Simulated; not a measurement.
**SiO2: Zn on a Si site**

Aim: put Zn on a Si site into a supercell of SiO2, relax it, and see where its spin, its levels and any extra charge sit.

Method: DFT PBE, scalar-relativistic, plane waves, PAW.

### Step 1. The system as given

The structure is tetragonal, space group P4_12_12 (No. 92). The conventional cell has a = 4.982 Å, b = 4.982 Å, c = 6.963 Å, α = 90.00°, β = 90.00°, γ = 90.00°. Around Si (site symmetry 2) lie 4 O at 1.60 to 1.61 Å. O (site symmetry 1) has 2 Si at 1.60 to 1.61 Å as nearest neighbours.

Coordinates:

```cif
data_structure
_symmetry_space_group_name_H-M 'P 1'
_symmetry_Int_Tables_number 1
_cell_length_a 9.9058
_cell_length_b 9.9058
_cell_length_c 9.9058
_cell_angle_alpha 119.611
_cell_angle_beta 119.611
_cell_angle_gamma 90.676
_cell_volume 691.30
loop_
_atom_site_label
_atom_site_type_symbol
_atom_site_fract_x
_atom_site_fract_y
_atom_site_fract_z
_atom_site_occupancy
Si1 Si 0.14949 0.14949 0.29897 1
Si2 Si 0.64948 0.64948 0.29897 1
Si3 Si 0.64948 0.14949 0.79897 1
Si4 Si 0.14949 0.64948 0.79897 1
Si5 Si 0.02448 0.22551 0.00000 1
Si6 Si 0.52448 0.72552 0.00000 1
Si7 Si 0.52448 0.22551 0.50000 1
Si8 Si 0.02448 0.72552 0.50000 1
Si9 Si 0.60052 0.10051 0.20103 1
Si10 Si 0.10051 0.60052 0.20103 1
Si11 Si 0.10051 0.10051 0.70103 1
Si12 Si 0.60052 0.60052 0.70103 1
Si13 Si 0.47552 0.27448 0.00000 1
Si14 Si 0.97552 0.77448 0.00000 1
Si15 Si 0.97552 0.27448 0.50000 1
Si16 Si 0.47552 0.77448 0.50000 1
O1 O 0.14080 0.20901 0.17168 1
O2 O 0.64080 0.70901 0.17168 1
O3 O 0.64080 0.20901 0.67168 1
O4 O 0.14080 0.70901 0.67168 1
O5 O 0.08401 0.41233 0.06821 1
O6 O 0.58401 0.91233 0.06821 1
O7 O 0.58401 0.41233 0.56821 1
O8 O 0.08401 0.91233 0.56821 1
O9 O 0.78733 0.21912 0.32832 1
O10 O 0.28733 0.71912 0.32832 1
O11 O 0.28733 0.21912 0.82832 1
O12 O 0.78733 0.71912 0.82832 1
O13 O 0.09412 0.26580 0.43179 1
O14 O 0.59412 0.76580 0.43179 1
O15 O 0.59412 0.26580 0.93179 1
O16 O 0.09412 0.76580 0.93179 1
O17 O 0.48420 0.15588 0.06821 1
O18 O 0.98420 0.65588 0.06821 1
O19 O 0.98420 0.15588 0.56821 1
O20 O 0.48420 0.65588 0.56821 1
O21 O 0.54099 0.10920 0.32832 1
O22 O 0.04099 0.60920 0.32832 1
O23 O 0.04099 0.10920 0.82832 1
O24 O 0.54099 0.60920 0.82832 1
O25 O 0.33767 0.16599 0.43179 1
O26 O 0.83767 0.66599 0.43179 1
O27 O 0.83767 0.16599 0.93179 1
O28 O 0.33767 0.66599 0.93179 1
O29 O 0.53088 0.46267 0.17168 1
O30 O 0.03088 0.96267 0.17168 1
O31 O 0.03088 0.46267 0.67168 1
O32 O 0.53088 0.96267 0.67168 1
```

The runs take a perfect supercell of 48 atoms; the defect goes to fractional position (0.149, 0.149, 0.299).

### Step 2. The perfect supercell

The input, input.yaml:

```yaml
crystal:
  lattice:
    - [-4.982, 4.982, 6.963]
    - [4.982, -4.982, 6.963]
    - [4.982, 4.982, -6.963]
  atoms:
    - { symbol: Si, position: [0.149485, 0.149485, 0.29897] }
    - { symbol: Si, position: [0.649485, 0.649485, 0.29897] }
    - { symbol: Si, position: [0.649485, 0.149485, 0.79897] }
    - { symbol: Si, position: [0.149485, 0.649485, 0.79897] }
    - { symbol: Si, position: [0.024485, 0.225515, 0.0] }
    - { symbol: Si, position: [0.524485, 0.725515, 0.0] }
    - { symbol: Si, position: [0.524485, 0.225515, 0.5] }
    - { symbol: Si, position: [0.024485, 0.725515, 0.5] }
    - { symbol: Si, position: [0.600515, 0.100515, 0.20103] }
    - { symbol: Si, position: [0.100515, 0.600515, 0.20103] }
    - { symbol: Si, position: [0.100515, 0.100515, 0.70103] }
    - { symbol: Si, position: [0.600515, 0.600515, 0.70103] }
    - { symbol: Si, position: [0.475515, 0.274485, 0.0] }
    - { symbol: Si, position: [0.975515, 0.774485, 0.0] }
    - { symbol: Si, position: [0.975515, 0.274485, 0.5] }
    - { symbol: Si, position: [0.475515, 0.774485, 0.5] }
    - { symbol: O, position: [0.1408, 0.20901, 0.17168] }
    - { symbol: O, position: [0.6408, 0.70901, 0.17168] }
    - { symbol: O, position: [0.6408, 0.20901, 0.67168] }
    - { symbol: O, position: [0.1408, 0.70901, 0.67168] }
    - { symbol: O, position: [0.08401, 0.41233, 0.06821] }
    - { symbol: O, position: [0.58401, 0.91233, 0.06821] }
    - { symbol: O, position: [0.58401, 0.41233, 0.56821] }
    - { symbol: O, position: [0.08401, 0.91233, 0.56821] }
    - { symbol: O, position: [0.78733, 0.21912, 0.32832] }
    - { symbol: O, position: [0.28733, 0.71912, 0.32832] }
    - { symbol: O, position: [0.28733, 0.21912, 0.82832] }
    - { symbol: O, position: [0.78733, 0.71912, 0.82832] }
    - { symbol: O, position: [0.09412, 0.2658, 0.43179] }
    - { symbol: O, position: [0.59412, 0.7658, 0.43179] }
    - { symbol: O, position: [0.59412, 0.2658, 0.93179] }
    - { symbol: O, position: [0.09412, 0.7658, 0.93179] }
    - { symbol: O, position: [0.4842, 0.15588, 0.06821] }
    - { symbol: O, position: [0.9842, 0.65588, 0.06821] }
    - { symbol: O, position: [0.9842, 0.15588, 0.56821] }
    - { symbol: O, position: [0.4842, 0.65588, 0.56821] }
    - { symbol: O, position: [0.54099, 0.1092, 0.32832] }
    - { symbol: O, position: [0.04099, 0.6092, 0.32832] }
    - { symbol: O, position: [0.04099, 0.1092, 0.82832] }
    - { symbol: O, position: [0.54099, 0.6092, 0.82832] }
    - { symbol: O, position: [0.33767, 0.16599, 0.43179] }
    - { symbol: O, position: [0.83767, 0.66599, 0.43179] }
    - { symbol: O, position: [0.83767, 0.16599, 0.93179] }
    - { symbol: O, position: [0.33767, 0.66599, 0.93179] }
    - { symbol: O, position: [0.53088, 0.46267, 0.17168] }
    - { symbol: O, position: [0.03088, 0.96267, 0.17168] }
    - { symbol: O, position: [0.03088, 0.46267, 0.67168] }
    - { symbol: O, position: [0.53088, 0.96267, 0.67168] }
basis:
  ecutwfc: 420
  fft_grid_basis: typed
kpoints:
  mp_grid: { grid: [2, 2, 2] }
hamiltonian:
  xc: pbe
  pseudopotentials: { kind: paw }
scf:
  occupations: { method: gaussian, width: 0.05 }
output:
  forces: true
  stress: false
  eigenvalues: true
  bader: false
  write_density: true
  volumetric_format: npy
```

On the command line:

```
> dft run input.yaml --threads 4 --pin off --max-ram 10240MiB --backend cpu --events-out ev --progress --plain --runs-dir out
```

The log of the run, cut to the lines that bear on the results:

```text
Warning: RAYON_NUM_THREADS=4 ignored (pool sized by the plan → 4); use --threads N
[...]
Pseudopotentials: kind: paw
Pseudopotential: Si, paw, valence charge 4, recommended cutoff 420 eV (normal), Si.paw
Pseudopotential: O, paw, valence charge 6, recommended cutoff 420 eV (normal), O.paw
Functional definition: PBE
[...]
Crystal: 48 atoms, lattice volume = 691.296 Å³
Basis set: ecut = 420 eV, 13539 PW (Γ), exchange–correlation on 144×144×144 points (8 copies of the dense FFT grid, shifted against one another)
Bands: 176, of which v1, the nominal top of the filled ones, is band 128 counted from 1 (127 counted from 0)
Symmetry: 32 space group operations
Space group: P41212 (ITA 92), of the structure as read, at distance tolerance 8.8e-5 Å
[...]
SCF iter   6: F=-28384.996529 eV  HF=-28384.996529 eV  |F-HF|=2.26e-8  |Δ(HF+E_count)|=   1.96e-6  Δρ=1.54e-6  dr2=1.29e-8  ethr=3.91e-11  ⟨swp⟩=9.8  Hψ=2735  notcnv=0
[...]
SCF converged after 6 iterations
Free energy (F): -28384.996529 eV
[...]
E sigma→0 (E₀):  -28384.996529 eV
Fermi energy:    4.228281 eV
[...]
--- Forces (eV/Å), atoms counted from 1 ---
  atom   1  Si     0.09944008     0.09944008    -0.00000000
  atom   2  Si     0.09944008     0.09944008    -0.00000000
  atom   3  Si     0.09944008     0.09944008    -0.00000000
  atom   4  Si     0.09944008     0.09944008    -0.00000000
  atom   5  Si    -0.09944008     0.09944008     0.00000000
  atom   6  Si    -0.09944008     0.09944008     0.00000000
  atom   7  Si    -0.09944008     0.09944008     0.00000000
  atom   8  Si    -0.09944008     0.09944008     0.00000000
[...]
--- Band table (eV) ---
[...]
```

Run time: 8 s. Hardware: 4 threads of Intel Xeon Platinum 8259CL at 2.50GHz (Skylake/Cascade Lake), shared host; peak memory 2.4 GiB.

### Step 3. Relaxing the defect cell


input.yaml, as its differences from that of step 2:

```diff
@@ -6,3 +6,3 @@
   atoms:
-    - { symbol: Si, position: [0.149485, 0.149485, 0.29897] }
+    - { symbol: Zn, position: [0.1477753803, 0.1480661782, 0.294480488], spin: 0.5 }
     - { symbol: Si, position: [0.649485, 0.649485, 0.29897] }
@@ -10,5 +10,5 @@
     - { symbol: Si, position: [0.149485, 0.649485, 0.79897] }
-    - { symbol: Si, position: [0.024485, 0.225515, 0.0] }
+    - { symbol: Si, position: [0.0321070042, 0.2304872187, 0.0105319683] }
     - { symbol: Si, position: [0.524485, 0.725515, 0.0] }
-    - { symbol: Si, position: [0.524485, 0.225515, 0.5] }
+    - { symbol: Si, position: [0.5283860024, 0.2166342341, 0.5011028267] }
     - { symbol: Si, position: [0.024485, 0.725515, 0.5] }
@@ -19,6 +19,6 @@
     - { symbol: Si, position: [0.475515, 0.274485, 0.0] }
-    - { symbol: Si, position: [0.975515, 0.774485, 0.0] }
-    - { symbol: Si, position: [0.975515, 0.274485, 0.5] }
+    - { symbol: Si, position: [0.975838832, 0.7777109686, 0.0033666437] }
+    - { symbol: Si, position: [0.9747305069, 0.2751751126, 0.4973129544] }
     - { symbol: Si, position: [0.475515, 0.774485, 0.5] }
-    - { symbol: O, position: [0.1408, 0.20901, 0.17168] }
+    - { symbol: O, position: [0.1431343591, 0.2122605517, 0.1777289897], spin: 0.5 }
     - { symbol: O, position: [0.6408, 0.70901, 0.17168] }
@@ -34,3 +34,3 @@
     - { symbol: O, position: [0.78733, 0.71912, 0.82832] }
-    - { symbol: O, position: [0.09412, 0.2658, 0.43179] }
+    - { symbol: O, position: [0.0963583892, 0.2646431806, 0.4341026552], spin: 0.5 }
     - { symbol: O, position: [0.59412, 0.7658, 0.43179] }
@@ -46,3 +46,3 @@
     - { symbol: O, position: [0.54099, 0.6092, 0.82832] }
-    - { symbol: O, position: [0.33767, 0.16599, 0.43179] }
+    - { symbol: O, position: [0.3363784636, 0.1657648094, 0.425707217], spin: 0.5 }
     - { symbol: O, position: [0.83767, 0.66599, 0.43179] }
@@ -51,5 +51,7 @@
     - { symbol: O, position: [0.53088, 0.46267, 0.17168] }
-    - { symbol: O, position: [0.03088, 0.96267, 0.17168] }
+    - { symbol: O, position: [0.030275147, 0.9605933819, 0.1729560966], spin: 0.5 }
     - { symbol: O, position: [0.03088, 0.46267, 0.67168] }
     - { symbol: O, position: [0.53088, 0.96267, 0.67168] }
+magnetization:
+  spin_polarized: true
 basis:
@@ -67,5 +69,10 @@
   stress: false
-  eigenvalues: true
+  eigenvalues: false
   bader: false
-  write_density: true
+  write_density: false
   volumetric_format: npy
+  populations: true
+relax:
+  adjacent_minimum: "off"
+  max_steps: 25
+  f_tol: 0.05
```

On the command line:

```
> dft run input.yaml --threads 4 --pin off --max-ram 10240MiB --backend cpu --events-out ev --progress --plain --runs-dir out
```

The log of the run:

```text
settings of this run that can trade accuracy for cost: output.eigenvalues: false. Do not mix this run's numbers with those of runs without the same settings; the input reference describes each key
Warning: RAYON_NUM_THREADS=4 ignored (pool sized by the plan → 4); use --threads N
Engine: dft, x86_64-unknown-linux-gnu
[... 1 set-up line as earlier in the session ...]
Pseudopotential: Zn, paw, valence charge 12, recommended cutoff 420 eV (normal), Zn.paw
[... 3 set-up lines as earlier in the session ...]
  parameter kappa = 0.804
  parameter beta = 0.06672455060314922
  exchange = pbe_x(kappa = kappa, mu = beta*pi^2/3)
  correlation = pbe_c(beta = beta)
Crystal: 48 atoms, lattice volume = 691.296 Å³
Basis set: ecut = 420 eV, 13539 PW (Γ), exchange–correlation on 144×144×144 points (8 copies of the dense FFT grid, shifted against one another)
Bands: 182, of which v1, the nominal top of the filled ones, is band 132 counted from 1 (131 counted from 0)
Symmetry: 1 space group operations
Space group: P1 (ITA 1), of the structure as read, at distance tolerance 8.8e-5 Å
Magnetic group: BNS 1.1 (UNI 1), of the structure as read, at distance tolerance 8.8e-5 Å
k-points: 8
Non-local potential: Zn, projectors of the file, l = 0: 2, l = 1: 2, l = 2: 3, l = 3: 1
Non-local potential: Si, projectors of the file, l = 0: 2, l = 1: 2, l = 2: 2
Non-local potential: O, projectors of the file, l = 0: 2, l = 1: 2, l = 2: 1
PAW form: soft (Blöchl's): semilocal exchange-correlation on the pseudo side does not see the compensation charge
PAW one-centre angular grid: Zn, 590 points (default); XC on 64 Gauss nodes
PAW one-centre angular grid: Si, 110 points (default); XC on 64 Gauss nodes
PAW one-centre angular grid: O, 110 points (default); XC on 64 Gauss nodes
Initial density: superposition of atomic densities (chi_scale 0.1, normalization cell, long waves kept (reshape's long-wave potential 0.37 eV rms))
Starting moments: Σ|m| = 2.5 μB on 5 of 48 sites
Initial wavefunctions: pseudopotential atomic-orbital guess
Functional: x = pbe(κ = 0.804, μ = 0.2195149727645171), c = pbe(β = 0.06672455060314922)
SCF iter   1: F=—  HF=-31084.887176 eV  |F-HF|=—  |Δ(HF+E_count)|=         —  Δρ=7.05e-2 (↑5.70e-2 ↓7.05e-2)  dr2=1.12e2  dr2_m=1.27e0  M=0.118 μB ∫|m|=0.390 μB  β_m=0.30  ethr=3.10e-3  ⟨swp⟩=6.0  Hψ=13460  notcnv=0  defer=187
preconditioner: auto → Kerker (q_TF=auto, 2.324 Å⁻¹)  [metal: Δε(μ)=0.026 eV  Ē_g=18.183 eV  σ=0.050 eV  W_gap=0.28  n_scr=152 (ndim 8)  ℏωp=22.9 eV  f_vac=0.126  D(μ)=23.83/eV (n_scr^D=168)]
spin=Collinear: Kerker preconditioning applied to the charge; magnetization (m = ρ↑ − ρ↓) channel mixes plain (no charge-response kernel on spin).
SCF iter   2: F=—  HF=-31063.104151 eV  |F-HF|=—  |Δ(HF+E_count)|=    2.18e1  Δρ=3.36e-2 (↑3.33e-2 ↓3.36e-2)  dr2=3.30e1  dr2_m=1.55e-1  M=1.829 μB ∫|m|=1.878 μB  β_m=0.30  ethr=3.10e-3  ⟨swp⟩=2.8  Hψ=5618  notcnv=0  defer=674
SCF iter   3: F=—  HF=-31055.299425 eV  |F-HF|=—  |Δ(HF+E_count)|=    7.80e0  Δρ=1.71e-2 (↑1.58e-2 ↓1.71e-2)  dr2=5.81e0  dr2_m=7.96e-2  M=1.872 μB ∫|m|=1.922 μB  β_m=0.30  ethr=3.10e-3  ⟨swp⟩=2.9  Hψ=5515  notcnv=0  defer=674
SCF iter   4: F=—  HF=-31054.864804 eV  |F-HF|=—  |Δ(HF+E_count)|=   4.35e-1  Δρ=1.28e-2 (↑1.13e-2 ↓1.28e-2)  dr2=2.73e0  dr2_m=7.35e-2  M=1.994 μB ∫|m|=2.046 μB  β_m=0.30  ethr=2.20e-3  ⟨swp⟩=1.5  Hψ=2742  notcnv=0  defer=674
SCF iter   5: F=—  HF=-31054.700447 eV  |F-HF|=—  |Δ(HF+E_count)|=   1.64e-1  Δρ=5.90e-3 (↑4.18e-3 ↓5.90e-3)  dr2=7.45e-1  dr2_m=6.57e-2  M=2.000 μB ∫|m|=2.060 μB  β_m=0.30  ethr=1.03e-3  ⟨swp⟩=2.1  Hψ=4506  notcnv=0  defer=674
SCF iter   6: F=—  HF=-31054.747016 eV  |F-HF|=—  |Δ(HF+E_count)|=   4.66e-2  Δρ=5.22e-3 (↑3.51e-3 ↓5.22e-3)  dr2=3.36e-1  dr2_m=6.39e-2  M=2.000 μB ∫|m|=2.065 μB  β_m=1.00  ethr=2.82e-4  ⟨swp⟩=2.1  Hψ=2846  notcnv=0  defer=674
[... 121 lines left out ...]
    - { symbol: O, position: [0.6653999537688097, 0.20657265282226067, 0.6856962065193198] }
    - { symbol: O, position: [0.1413352167937456, 0.7308513960174895, 0.6909944910203619] }
    - { symbol: O, position: [0.09780805188922986, 0.41953434856301963, 0.07272648621462224] }
    - { symbol: O, position: [0.5896006947687954, 0.9121883441188923, 0.06155093003902706] }
    - { symbol: O, position: [0.5680507061936947, 0.39273443735922736, 0.5547822258771898] }
    - { symbol: O, position: [0.07388460196643831, 0.9078840325141075, 0.5467403145963008] }
    - { symbol: O, position: [0.7801979179980119, 0.2340499931034997, 0.3285184019774221] }
    - { symbol: O, position: [0.28819018310992095, 0.7361609814040488, 0.33812427771777126] }
    - { symbol: O, position: [0.2907019049336155, 0.21367926799322454, 0.8127063721497514] }
    - { symbol: O, position: [0.776398752362404, 0.6973880564086243, 0.8088799658721879] }
    - { symbol: O, position: [0.0943214531825276, 0.3173257803644765, 0.4457416969372095] }
    - { symbol: O, position: [0.5932887134517677, 0.7689307022235472, 0.4272729821219772] }
    - { symbol: O, position: [0.6088024204157902, 0.26665927639052517, 0.9451202968534919] }
    - { symbol: O, position: [0.09569751499145998, 0.7839671009126591, 0.9556671667121174] }
    - { symbol: O, position: [0.4719211615545329, 0.1494346224383884, 0.06155135649096302] }
    - { symbol: O, position: [0.9746754068763335, 0.651419435058211, 0.07162483647924245] }
    - { symbol: O, position: [0.987037201736663, 0.16179111536154686, 0.5545906358520292] }
    - { symbol: O, position: [0.4733868324812658, 0.638661900744087, 0.546377258370917] }
    - { symbol: O, position: [0.5473341641271695, 0.09397196227291531, 0.3279815987174029] }
    - { symbol: O, position: [0.05008931417079823, 0.6019087997086668, 0.33837302540445163] }
    - { symbol: O, position: [0.03309520195112903, 0.11145097259002795, 0.8090366260106514] }
    - { symbol: O, position: [0.5222750524843387, 0.5992464265729867, 0.8125381266709593] }
    - { symbol: O, position: [0.3523550761524638, 0.12922190578765724, 0.4479185421311115] }
    - { symbol: O, position: [0.8344853494863368, 0.6590917293278078, 0.4279415231320879] }
    - { symbol: O, position: [0.8601735950326646, 0.17088861906542524, 0.9554972737311779] }
    - { symbol: O, position: [0.3367262078253634, 0.6781690522826703, 0.9450842119607616] }
    - { symbol: O, position: [0.5222534463140281, 0.45977965435278806, 0.16500121351129562] }
    - { symbol: O, position: [-0.01852801326199094, 0.9525045601215593, 0.1638518046566021] }
    - { symbol: O, position: [0.0208958642616969, 0.47883222496401906, 0.6854211941682462] }
    - { symbol: O, position: [0.5497242788875125, 0.9599421429377379, 0.690587660216154] }
--- Löwdin populations: 48 sites ---
  site symbol       q [e]    m [muB]
     0     Zn     10.3265     0.1415
     1     Si      2.1975    -0.0000
     2     Si      2.2007    -0.0019
     3     Si      2.2005    -0.0019
     4     Si      2.2283    -0.0120
     5     Si      2.1986    -0.0001
     6     Si      2.2259    -0.0094
     7     Si      2.1981    -0.0002
     8     Si      2.1980    -0.0017
     9     Si      2.1988    -0.0034
    10     Si      2.1939    -0.0019
    11     Si      2.1938    -0.0018
    12     Si      2.1985    -0.0002
    13     Si      2.2284    -0.0121
    14     Si      2.2257    -0.0095
    15     Si      2.1981    -0.0002
    16      O      6.7832     0.3798
    17      O      6.7906     0.0003
    18      O      6.7741     0.0469
    19      O      6.7889     0.0016
    20      O      6.7676     0.0603
    21      O      6.7860     0.0013
    22      O      6.7819     0.0247
    23      O      6.7888     0.0019
    24      O      6.7792     0.0285
    25      O      6.7843     0.0032
    26      O      6.7888     0.0027
    27      O      6.7773     0.0435
    28      O      6.8028     0.3540
    29      O      6.7913     0.0004
    30      O      6.7891     0.0013
    31      O      6.7851     0.0105
    32      O      6.7860     0.0014
    33      O      6.7664     0.0628
    34      O      6.7818     0.0250
    35      O      6.7889     0.0018
    36      O      6.7790     0.0286
    37      O      6.7843     0.0034
    38      O      6.7769     0.0449
    39      O      6.7890     0.0026
    40      O      6.8037     0.3523
    41      O      6.7913     0.0004
    42      O      6.7853     0.0103
    43      O      6.7891     0.0013
    44      O      6.7906     0.0003
    45      O      6.7815     0.3826
    46      O      6.7740     0.0474
    47      O      6.7890     0.0016
  spilling = 0.013153 (of n_electrons = 264.000000)
settings of this run that can trade accuracy for cost: output.eigenvalues: false. Do not mix this run's numbers with those of runs without the same settings; the input reference describes each key
```

Wall time 5 min (4 threads of Intel Xeon Platinum 8259CL at 2.50GHz (Skylake/Cascade Lake), shared host); peak memory 3.6 GiB.

| step | energy from step 1 (eV) | largest force component (eV/Å) |
| --- | --- | --- |
| 1 | 0.000 | 8.398 |
| 2 | -2.495 | 4.348 |
| 3 | -4.206 | 1.818 |
| 4 | -4.593 | 0.160 |
| 5 | -4.612 | 0.218 |
| 6 | -4.622 | 0.045 |
| 7 | -4.622 | 0.045 |

[end of part 1 of 4]
